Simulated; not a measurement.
# Te2Mo: H on a Te site, part 2 of 4

Aim: put H on a Te site into a supercell of Te2Mo (Pm host), relax it, and see where its spin, its levels and any extra charge sit.

DFT PBE, scalar-relativistic, plane waves, PAW.

### Step 3. Relaxing the defect cell


input.yaml: that of step 2 with these lines changed.

```diff
@@ -6,3 +6,3 @@
   atoms:
-    - { symbol: Te, position: [0.720436, 0.860218, 0.901154] }
+    - { symbol: H, position: [0.7180739576, 0.8532013055, 0.9004933505], spin: 0.5 }
     - { symbol: Te, position: [0.053768, 0.526884, 0.901154] }
@@ -30,8 +30,8 @@
     - { symbol: Te, position: [0.791276, 0.145638, 0.401392] }
-    - { symbol: Mo, position: [0.453998, 0.726999, 0.99309] }
+    - { symbol: Mo, position: [0.4563942301, 0.7313939199, 0.9897287414], spin: 0.5 }
     - { symbol: Mo, position: [0.78733, 0.393665, 0.99309] }
     - { symbol: Mo, position: [0.120664, 0.060332, 0.99309] }
-    - { symbol: Mo, position: [0.045672, 0.772836, 0.006532] }
+    - { symbol: Mo, position: [0.0391204963, 0.7771754108, 0.0090588822], spin: 0.5 }
     - { symbol: Mo, position: [0.379006, 0.439503, 0.006532] }
-    - { symbol: Mo, position: [0.71234, 0.10617, 0.006532] }
+    - { symbol: Mo, position: [0.7248545919, 0.1035840911, 0.0058456569], spin: 0.5 }
     - { symbol: Mo, position: [0.380144, 0.940072, 0.49352] }
@@ -42,2 +42,4 @@
     - { symbol: Mo, position: [0.453542, 0.226771, 0.506827] }
+magnetization:
+  spin_polarized: true
 basis:
@@ -55,5 +57,10 @@
   stress: false
-  eigenvalues: true
+  eigenvalues: false
   bader: false
-  write_density: true
+  write_density: false
   volumetric_format: npy
+  populations: true
+relax:
+  adjacent_minimum: "off"
+  max_steps: 30
+  f_tol: 0.05
```

On the command line:

```
$ dft run input.yaml --threads 8 --pin off --max-ram 16384MiB --backend cpu --events-out ev --progress --plain --runs-dir out
```

The program printed:

```text
settings of this run that can trade accuracy for cost: output.eigenvalues: false. Do not mix this run's numbers with those of runs without the same settings; the input reference describes each key
Warning: RAYON_NUM_THREADS=8 ignored (pool sized by the plan → 8); use --threads N
Engine: dft, aarch64-unknown-linux-gnu
Pseudopotentials: kind: paw
Pseudopotential: H, paw, valence charge 1, recommended cutoff 420 eV (normal), H.paw
Pseudopotential: Te, paw, valence charge 16, recommended cutoff 420 eV (normal), Te.paw
Pseudopotential: Mo, paw, valence charge 14, recommended cutoff 420 eV (normal), Mo.paw
Functional definition: PBE
  parameter kappa = 0.804
  parameter beta = 0.06672455060314922
  exchange = pbe_x(kappa = kappa, mu = beta*pi^2/3)
  correlation = pbe_c(beta = beta)
Crystal: 36 atoms, lattice volume = 988.345 Å³
Basis set: ecut = 420 eV, 19287 PW (Γ), exchange–correlation on 100×128×200 points (8 copies of the dense FFT grid, shifted against one another)
Bands: 324, of which v1, the nominal top of the filled ones, is band 269 counted from 1 (268 counted from 0)
Symmetry: 1 space group operations
Space group: P1 (ITA 1), of the structure as read, at distance tolerance 1.0e-4 Å
Magnetic group: BNS 1.1 (UNI 1), of the structure as read, at distance tolerance 1.0e-4 Å
k-points: 2
Non-local potential: H, projectors of the file, l = 0: 2, l = 1: 1
Non-local potential: Te, projectors of the file, l = 0: 2, l = 1: 2, l = 2: 2, l = 3: 2
Non-local potential: Mo, projectors of the file, l = 0: 3, l = 1: 2, l = 2: 2, l = 3: 1
PAW form: soft (Blöchl's): semilocal exchange-correlation on the pseudo side does not see the compensation charge
PAW one-centre angular grid: H, 110 points (default); XC on 64 Gauss nodes
PAW one-centre angular grid: Te, 590 points (default); XC on 64 Gauss nodes
PAW one-centre angular grid: Mo, 590 points (default); XC on 64 Gauss nodes
Starting moments: Σ|m| = 2 μB on 4 of 36 sites
Initial wavefunctions: pseudopotential atomic-orbital guess
Functional: x = pbe(κ = 0.804, μ = 0.2195149727645171), c = pbe(β = 0.06672455060314922)
SCF iter   1: F=—  HF=-220041.989660 eV  |F-HF|=—  |Δ(HF+E_count)|=         —  Δρ=2.46e-2 (↑2.46e-2 ↓2.34e-2)  dr2=2.78e1  dr2_m=9.99e-2  M=0.004 μB ∫|m|=1.550 μB  β_m=0.30  ethr=3.10e-3  ⟨swp⟩=6.0  Hψ=4656  notcnv=0  defer=19
Mixer restart at iter 1: flushing history
preconditioner: auto → Resta (q_TF=auto, 2.465 Å⁻¹)  ε∞=6.6  [insulator: Δε(μ)=0.178 eV  Ē_g=7.250 eV  σ=0.050 eV  W_gap=0.99  n_scr=248 (ndim 8)  ℏωp=17.2 eV  f_vac=0.069  D(μ)=0.65/eV (n_scr^D=0)  ε∞_Penn≈6.6]
spin=Collinear: Resta preconditioning applied to the charge; magnetization (m = ρ↑ − ρ↓) channel mixes plain (no charge-response kernel on spin).
SCF iter   2: F=—  HF=-220037.122506 eV  |F-HF|=—  |Δ(HF+E_count)|=    4.87e0  Δρ=1.50e-2 (↑1.50e-2 ↓1.42e-2)  dr2=1.20e1  dr2_m=6.16e-2  M=0.001 μB ∫|m|=1.392 μB  β_m=0.47  ethr=3.10e-3  ⟨swp⟩=2.0  Hψ=1628  notcnv=0  defer=196
SCF iter   3: F=—  HF=-220034.451990 eV  |F-HF|=—  |Δ(HF+E_count)|=    2.67e0  Δρ=7.27e-3 (↑7.27e-3 ↓7.24e-3)  dr2=2.66e0  dr2_m=2.24e-2  M=0.001 μB ∫|m|=1.058 μB  β_m=0.59  ethr=2.24e-3  ⟨swp⟩=2.0  Hψ=1628  notcnv=0  defer=196
SCF iter   4: F=—  HF=-220034.018855 eV  |F-HF|=—  |Δ(HF+E_count)|=   4.33e-1  Δρ=3.20e-3 (↑3.20e-3 ↓2.91e-3)  dr2=9.83e-1  dr2_m=5.40e-3  M=0.006 μB ∫|m|=0.697 μB  β_m=0.56  ethr=4.95e-4  ⟨swp⟩=2.5  Hψ=2323  notcnv=0  defer=196
SCF iter   5: F=—  HF=-220033.969032 eV  |F-HF|=—  |Δ(HF+E_count)|=   4.98e-2  Δρ=1.70e-3 (↑1.63e-3 ↓1.70e-3)  dr2=2.44e-1  dr2_m=3.17e-3  M=0.000 μB ∫|m|=0.570 μB  β_m=0.56  ethr=1.83e-4  ⟨swp⟩=2.5  Hψ=1677  notcnv=0  defer=190
SCF iter   6: F=—  HF=-220033.971477 eV  |F-HF|=—  |Δ(HF+E_count)|=         —  Δρ=1.09e-3 (↑1.03e-3 ↓1.09e-3)  dr2=6.62e-2  dr2_m=4.54e-3  M=-0.000 μB ∫|m|=0.282 μB  β_m=0.56  ethr=4.54e-5  ⟨swp⟩=2.0  Hψ=1471  notcnv=0  defer=190
SCF iter   7: F=—  HF=-220033.976667 eV  |F-HF|=—  |Δ(HF+E_count)|=   5.19e-3  Δρ=8.22e-4 (↑8.22e-4 ↓7.34e-4)  dr2=4.98e-2  dr2_m=1.54e-3  M=-0.000 μB ∫|m|=0.183 μB  β_m=0.50  ethr=1.23e-5  ⟨swp⟩=2.0  Hψ=1859  notcnv=0  defer=190
SCF iter   8: F=—  HF=-220033.975017 eV  |F-HF|=—  |Δ(HF+E_count)|=   1.65e-3  Δρ=4.11e-4 (↑4.11e-4 ↓3.66e-4)  dr2=4.70e-3  dr2_m=8.84e-4  M=-0.000 μB ∫|m|=0.145 μB  β_m=0.75  ethr=9.28e-6  ⟨swp⟩=1.5  Hψ=1328  notcnv=0  defer=190
SCF iter   9: F=—  HF=-220033.978435 eV  |F-HF|=—  |Δ(HF+E_count)|=   3.42e-3  Δρ=2.25e-4 (↑2.25e-4 ↓2.20e-4)  dr2=3.67e-3  dr2_m=1.73e-4  M=-0.000 μB ∫|m|=0.066 μB  β_m=0.65  ethr=8.76e-7  ⟨swp⟩=2.0  Hψ=1704  notcnv=0  defer=190
SCF iter  10: F=—  HF=-220033.978972 eV  |F-HF|=—  |Δ(HF+E_count)|=   5.37e-4  Δρ=8.81e-5 (↑8.81e-5 ↓7.99e-5)  dr2=5.80e-4  dr2_m=1.95e-5  M=-0.000 μB ∫|m|=0.027 μB  β_m=0.63  ethr=6.84e-7  ⟨swp⟩=2.0  Hψ=1620  notcnv=0  defer=190
SCF iter  11: F=—  HF=-220033.979173 eV  |F-HF|=—  |Δ(HF+E_count)|=   2.00e-4  Δρ=3.90e-5 (↑3.24e-5 ↓3.90e-5)  dr2=1.06e-4  dr2_m=3.73e-6  M=-0.000 μB ∫|m|=0.012 μB  β_m=0.64  ethr=1.08e-7  ⟨swp⟩=2.0  Hψ=1620  notcnv=0  defer=190
SCF iter  12: F=—  HF=-220033.979230 eV  |F-HF|=—  |Δ(HF+E_count)|=   5.67e-5  Δρ=1.96e-5 (↑1.96e-5 ↓1.92e-5)  dr2=2.86e-5  dr2_m=8.16e-7  M=-0.000 μB ∫|m|=0.005 μB  β_m=0.70  ethr=1.98e-8  ⟨swp⟩=2.0  Hψ=1626  notcnv=0  defer=190
SCF iter  13: F=-220033.979206 eV  HF=-220033.979247 eV  |F-HF|=4.06e-5  |Δ(HF+E_count)|=   1.75e-5  Δρ=2.22e-5 (↑2.22e-5 ↓2.04e-5)  dr2=5.03e-5  dr2_m=2.22e-7  M=-0.000 μB ∫|m|=0.003 μB  ethr=5.32e-9  ⟨swp⟩=1.5  Hψ=2987  notcnv=0
WARN: the starting moments were not kept: the SCF closed with an absolute magnetisation of 2.8e-3 μB, where they sum to 2 μB in size (4 sites). That is at most 0.1 of that sum. Measured as dr2_m measures the in/out step, that magnetisation stands 2.7e-7 eV from none, at or under the dr2_threshold of 6.3e-5 eV: it is no larger than a step whose dr2_m would equal this threshold. The system may hold no moment; this SCF shows only that its start led to no more than that. To try another start: raise the starting moments (crystal.atoms[].spin, magnetization.per_species, magnetization.initial_magnetization, or on a non-collinear deck that types none of these the spinor_matrix: blocks that start its atoms; where the total moment is fixed, keep their sum and leave initial_magnetization as it is; typed ones take the place of any that the run laid by itself, positive ones on a crystal's lanthanoids without a Hubbard term where scf.initial_density.shell_occupations: [] is typed) or, if the notice of its spin-set hold's release reads "site moments contracting" or "site moments show no strong build", lengthen the hold (scf.mixing.spin_hold: { on: { confirm: 4 } }). Each may lead to a state that holds a moment. A second SCF, from the converged charge density, with the starting moments and any scf.initial_density.shell_occupations laid on it anew, would have followed, and was not run: the deck does not ask for one (magnetization.retry_lost_moments is false, the default). To let it run, set magnetization.retry_lost_moments: true and run the deck again, where that key's refused combinations let it; where memory then withholds it, that run's warning says so.
SCF 1 converged in 13 iterations: F = -220033.979206 eV  dr2 = 5.03e-5
relax step   1: F+E_penalty+E_count = -220033.97920641 eV  Δ(F+E_penalty+E_count) = +0.000e0 eV  max|allowed force component| = 1.664e0 eV/Å  Δτ_max = 0.0000 Å  (13 SCF iters, dr2 threshold 6.25e-5 eV, accepted)
[... from here on, the SCF cycles and remarks between the steps are left out ...]
relax step   2: F+E_penalty+E_count = -220034.59859113 eV  Δ(F+E_penalty+E_count) = -6.194e-1 eV  max|allowed force component| = 1.006e0 eV/Å  Δτ_max = 0.1950 Å  (10 SCF iters, dr2 threshold 1.00e-4 eV, accepted)
relax step   3: F+E_penalty+E_count = -220034.90438909 eV  Δ(F+E_penalty+E_count) = -3.058e-1 eV  max|allowed force component| = 8.018e-1 eV/Å  Δτ_max = 0.1922 Å  (10 SCF iters, dr2 threshold 6.33e-5 eV, accepted)
relax step   4: F+E_penalty+E_count = -220035.08344464 eV  Δ(F+E_penalty+E_count) = -1.791e-1 eV  max|allowed force component| = 5.793e-1 eV/Å  Δτ_max = 0.1952 Å  (8 SCF iters, dr2 threshold 1.00e-4 eV, accepted)
relax step   5: F+E_penalty+E_count = -220035.23421897 eV  Δ(F+E_penalty+E_count) = -1.508e-1 eV  max|allowed force component| = 5.499e-1 eV/Å  Δτ_max = 0.1955 Å  (11 SCF iters, dr2 threshold 1.00e-4 eV, accepted)
relax step   6: F+E_penalty+E_count = -220035.39639543 eV  Δ(F+E_penalty+E_count) = -1.622e-1 eV  max|allowed force component| = 6.621e-1 eV/Å  Δτ_max = 0.1951 Å  (11 SCF iters, dr2 threshold 1.00e-4 eV, accepted)
relax step   7: F+E_penalty+E_count = -220035.54132426 eV  Δ(F+E_penalty+E_count) = -1.449e-1 eV  max|allowed force component| = 4.837e-1 eV/Å  Δτ_max = 0.1951 Å  (10 SCF iters, dr2 threshold 1.00e-4 eV, accepted)
relax step   8: F+E_penalty+E_count = -220035.64935227 eV  Δ(F+E_penalty+E_count) = -1.080e-1 eV  max|allowed force component| = 2.373e-1 eV/Å  Δτ_max = 0.1955 Å  (9 SCF iters, dr2 threshold 1.00e-4 eV, accepted)
relax step   9: F+E_penalty+E_count = -220035.70305348 eV  Δ(F+E_penalty+E_count) = -5.370e-2 eV  max|allowed force component| = 3.068e-1 eV/Å  Δτ_max = 0.2000 Å  (12 SCF iters, dr2 threshold 1.35e-5 eV, accepted)
relax step  10: F+E_penalty+E_count = -220035.72083199 eV  Δ(F+E_penalty+E_count) = -1.778e-2 eV  max|allowed force component| = 1.196e-1 eV/Å  Δτ_max = 0.0400 Å  (9 SCF iters, dr2 threshold 2.26e-5 eV, accepted)
relax step  11: F+E_penalty+E_count = -220035.72427782 eV  Δ(F+E_penalty+E_count) = -3.446e-3 eV  max|allowed force component| = 2.885e-2 eV/Å  Δτ_max = 0.0418 Å  (13 SCF iters, accepted)
SCF converged after 13 iterations
Magnetization: 0.0000 μB (268.5000 up, 268.5000 down)
Absolute magnetization: 0.0000 μB (∫|ρ↑−ρ↓|, with the PAW one-centre terms)
Spin contamination: 0.0000 ħ² per cell (⟨S²⟩ above its minimum at these occupations)
Per-site moments (μB) at R_I (Å): [(2.936734554786155e-7, 0.810243216616328), (-4.6558445390509973e-7, 1.1587189929925028), (3.340337889881297e-7, 1.1478754580760813), (1.3671131724718324e-7, 1.162328993070394), (-2.6908777089386354e-7, 1.1596180590293959), (9.379842815557957e-9, 1.1604486627945347), (-1.0180511113084185e-7, 1.1166871247784587), (-2.6320520674423697e-8, 1.114739998320659), (6.430098322862404e-8, 1.117933002630701), (7.32848268604604e-8, 1.1115426477055357), (4.768719217287607e-8, 1.1014489454359124), (1.629064240594678e-7, 1.1112547860413478), (4.079375783186518e-10, 1.116489502888772), (8.303963171602972e-9, 1.1146245590104342), (2.506004869026526e-9, 1.117445633627602), (-2.6684255368149547e-9, 1.1168801728472781), (3.7349227634719625e-9, 1.1155345897407807), (4.8428114437721805e-9, 1.1167765238861742), (1.4821701226194727e-8, 1.1706004274021684), (9.67694340794063e-9, 1.168354200481209), (-2.4500394576107666e-9, 1.17112078164977), (1.438855460070175e-8, 1.1701551312082112), (5.702113822548623e-9, 1.1685574825376228), (1.5772098289946226e-8, 1.1671492523785656), (-1.0302915406264246e-6, 1.1014489454359124), (1.7616642416701958e-6, 1.1112547860413478), (1.4124895040411798e-6, 1.1115426477055357), (1.965507058096472e-6, 0.810243216616328), (-6.703404461880764e-7, 1.1241852714323923), (-3.295468339253376e-6, 0.8310484797670235), (-1.825650701290785e-8, 1.1168801728472781), (-1.6982063396791839e-9, 1.1155345897407807), (4.5426085302765174e-8, 1.1167765238861742), (3.771921848185312e-8, 1.117445633627602), (-6.026749081022243e-8, 1.116489502888772), (-5.652132518311211e-9, 1.1146245590104342)]
Free energy (F): -220035.724278 eV
Harris-Foulkes:  -220035.724278 eV  (|F-HF|=7.66e-8)
Internal energy: -220035.724270 eV  (E = F + TS)
E sigma→0 (E₀):  -220035.724274 eV
Entropy (-TS):   -0.000008 eV (-0.000 meV/atom)
Fermi energy:    10.787549 eV
--- Per-component energies (eV) ---
  E_band       = -7705.569504
  E_kinetic    = 9454.525011
  E_local      = -53711.971304  (includes V_loc(G=0)·N_el)
  E_nonlocal   = -5411.115289
  E_hartree    = 28795.378400
  E_xc         = -5065.672254
  E_vxc        = -5150.048992  (∫ρ·V_xc dr)
  E_paw        = -145657.375213  (= ΣΔE_a)
  E_vpaw       = -10477.716504  (= ΣTr[D̂ρ^β])
  E_aug_tail   = -0.004807  (compensation charges beyond the density's cutoff)
  E_ewald      = -48439.488814
  E_smearing   = -0.000008  (= −TS)
  E_closure    = 0.000000  (closes the sum)
  Σ components = -220035.724278   (vs F -220035.724278, Δ=0.00e0)
--- Forces (eV/Å), atoms counted from 1 ---
  atom   1  H     -0.01775710    -0.02885053     0.00293065
  atom   2  Te     0.00483646     0.00003244     0.00381019
  atom   3  Te    -0.00287508     0.01778119     0.00509751
  atom   4  Te    -0.01548582    -0.00155628    -0.00598920
  atom   5  Te    -0.00315189    -0.01207153     0.00352346
  atom   6  Te     0.02700296     0.00028246     0.00195792
  atom   7  Te     0.00213107    -0.01179795    -0.00410697
  atom   8  Te     0.00516062    -0.00131531     0.00060514
  atom   9  Te    -0.00522255     0.01133074     0.00311830
  atom  10  Te    -0.00508892    -0.00488534    -0.00621896
  atom  11  Te    -0.00145621    -0.01155539     0.01615268
  atom  12  Te     0.00928400     0.01829278    -0.00590095
  atom  13  Te     0.00272750     0.00074601     0.00037292
  atom  14  Te     0.00246572     0.00055773    -0.00004678
  atom  15  Te     0.00204619     0.00042582     0.00021133
  atom  16  Te    -0.00284533    -0.00090445     0.00072542
  atom  17  Te    -0.00230207    -0.00006004     0.00017451
  atom  18  Te    -0.00139456     0.00116172    -0.00050637
  atom  19  Te     0.00056509     0.00074240     0.00239991
  atom  20  Te     0.00106872     0.00000261    -0.00048052
  atom  21  Te     0.00106137    -0.00050253     0.00048220
  atom  22  Te    -0.00131083    -0.00093640     0.00111821
  atom  23  Te    -0.00131543     0.00057497     0.00202138
  atom  24  Te    -0.00098612     0.00002917     0.00038701
  atom  25  Mo     0.01694889     0.01593283    -0.01258268
  atom  26  Mo    -0.00631292    -0.00594791    -0.00319881
  atom  27  Mo    -0.00375425     0.00294893    -0.00541106
  atom  28  Mo    -0.00833759    -0.00488666    -0.00452870
  atom  29  Mo     0.00034832    -0.00379340     0.00387006
  atom  30  Mo     0.00037474     0.01900883     0.00242587
  atom  31  Mo     0.00311343    -0.00101823     0.00112684
  atom  32  Mo     0.00171812     0.00090655     0.00008772
  atom  33  Mo     0.00227315     0.00022231    -0.00085830
  atom  34  Mo    -0.00102750     0.00068763     0.00250892
  atom  35  Mo     0.00023117    -0.00035843    -0.00180946
  atom  36  Mo    -0.00272877    -0.00121777    -0.00348924
  max |Σ_I F_I| component: 1.98e-5 eV/Å
--- Relaxed structure (11 steps of the walk, 11 accepted, 0 SCFs on fresh bases) ---
  F+E_penalty+E_count = -220035.72427782 eV   max|allowed force component| = 2.885e-2 eV/Å
  atoms:
    - { symbol: H, position: [0.806845186465974, 0.8992679294425033, 0.9651202729669296] }
    - { symbol: Te, position: [0.04226890684384179, 0.533594366875185, 0.8959416928221858] }
    - { symbol: Te, position: [0.3947365188093716, 0.17803489742763956, 0.8981198336424232] }
    - { symbol: Te, position: [0.4453587848804788, 0.9682382956938803, 0.09630032991043751] }
    - { symbol: Te, position: [0.7697479616841602, 0.6408141286652639, 0.09617680839725139] }
    - { symbol: Te, position: [0.10520059004765749, 0.30830395503127106, 0.09415461176654777] }
    - { symbol: Te, position: [0.21894397240038752, 0.8580128445082804, 0.8593397849657515] }
    - { symbol: Te, position: [0.5509010648858695, 0.5316805251276194, 0.8562647934862174] }
    - { symbol: Te, position: [0.8877263270091512, 0.19323950699445158, 0.8591858986714549] }
    - { symbol: Te, position: [0.9415718033503636, 0.9718548663988394, 0.14039816736890742] }
    - { symbol: Te, position: [0.27013369816823607, 0.6338636615137386, 0.13793318359345916] }
    - { symbol: Te, position: [0.6044521402581207, 0.3053739928108477, 0.13664549441415322] }
    - { symbol: Te, position: [0.872106086039386, 0.6858175186668383, 0.6385513919536651] }
    - { symbol: Te, position: [0.20511519490361024, 0.3515540477265895, 0.6394303314759873] }
    - { symbol: Te, position: [0.539122816642907, 0.018285871833692548, 0.6384723742534805] }
    - { symbol: Te, position: [0.6290034251640225, 0.813741370054566, 0.35778726439274466] }
    - { symbol: Te, position: [0.9636188024486316, 0.4807965989398452, 0.35804663121088454] }
    - { symbol: Te, position: [0.2962077534022842, 0.14779556720414805, 0.3578742465883377] }
    - { symbol: Te, position: [0.3783257457151988, 0.6871629046314172, 0.5964173921495773] }
    - { symbol: Te, position: [0.7114537192263262, 0.3539143620654878, 0.5969374489034918] }
    - { symbol: Te, position: [0.044773806490673564, 0.019748116408215232, 0.5965718739926285] }
    - { symbol: Te, position: [0.1238343935868269, 0.8117347093531517, 0.40016424008054097] }
    - { symbol: Te, position: [0.4563324854778142, 0.4791356548342465, 0.4001666406070805] }
    - { symbol: Te, position: [0.7893491141529443, 0.14600047489286483, 0.40028451464169523] }
    - { symbol: Mo, position: [0.4427313126751972, 0.7215350929118409, 0.9926493204683811] }
    - { symbol: Mo, position: [0.7745453462504848, 0.3941204631638386, 0.9888937314905935] }
    - { symbol: Mo, position: [0.11397241679982636, 0.0555968665376743, 0.9917471914063344] }
    - { symbol: Mo, position: [0.04181343823530262, 0.7695510844467344, 0.0074771326930403925] }
    - { symbol: Mo, position: [0.37269501136996325, 0.4375464760528997, 0.0032905337900436494] }
    - { symbol: Mo, position: [0.708629604777014, 0.10483786555883556, 0.007415117145528274] }
    - { symbol: Mo, position: [0.3834778302491495, 0.9397076349556929, 0.489665777504326] }
    - { symbol: Mo, position: [0.7177081395242664, 0.6052568043226756, 0.4898825639404856] }
    - { symbol: Mo, position: [0.05034563150773803, 0.2725066665009686, 0.48994442647641884] }
    - { symbol: Mo, position: [0.7846273468635158, 0.8935281455957642, 0.5061322384368975] }
    - { symbol: Mo, position: [0.1184853839537729, 0.5592313341216082, 0.5072423988288723] }
    - { symbol: Mo, position: [0.44983551563952995, 0.2277471260308826, 0.5071959765632433] }
--- Löwdin populations: 36 sites ---
  site symbol       q [e]    m [muB]
     0      H      1.1894     0.0000
     1     Te     16.0182    -0.0000
     2     Te     16.0041     0.0000
     3     Te     15.9608     0.0000
     4     Te     15.9474    -0.0000
     5     Te     15.9612    -0.0000
     6     Te     15.8853    -0.0000
     7     Te     15.8834    -0.0000
     8     Te     15.8816     0.0000
     9     Te     15.9198     0.0000
    10     Te     15.8158     0.0000
    11     Te     15.8650     0.0000
    12     Te     15.8837    -0.0000
    13     Te     15.8696     0.0000
    14     Te     15.8840     0.0000
    15     Te     15.8833    -0.0000
    16     Te     15.8812     0.0000
    17     Te     15.8816     0.0000
    18     Te     15.9565     0.0000
    19     Te     15.9563     0.0000
    20     Te     15.9575    -0.0000
    21     Te     15.9555     0.0000
    22     Te     15.9531     0.0000
    23     Te     15.9573     0.0000
    24     Mo     13.8988    -0.0000
    25     Mo     13.9824     0.0000
    26     Mo     13.9550     0.0000
    27     Mo     13.9210     0.0000
    28     Mo     13.9718    -0.0000
    29     Mo     13.9308    -0.0000
    30     Mo     13.9710    -0.0000
    31     Mo     13.9706     0.0000
    32     Mo     13.9714     0.0000
    33     Mo     13.9704     0.0000
    34     Mo     13.9727    -0.0000
    35     Mo     13.9719    -0.0000
  spilling = 0.004023 (of n_electrons = 537.000000)
settings of this run that can trade accuracy for cost: output.eigenvalues: false. Do not mix this run's numbers with those of runs without the same settings; the input reference describes each key
```

Run time: 3.7 min. Hardware: 8 threads of Arm Neoverse V2, shared host; peak memory 4.8 GiB.

```csv
step,energy from step 1 (eV),largest force component (eV/Å)
1,0.000,1.664
2,-0.619,1.006
3,-0.925,0.802
4,-1.104,0.579
5,-1.255,0.550
6,-1.417,0.662
7,-1.562,0.484
8,-1.670,0.237
9,-1.724,0.307
10,-1.742,0.120
11,-1.745,0.029
```

(Part 2 of 4 ends here.)
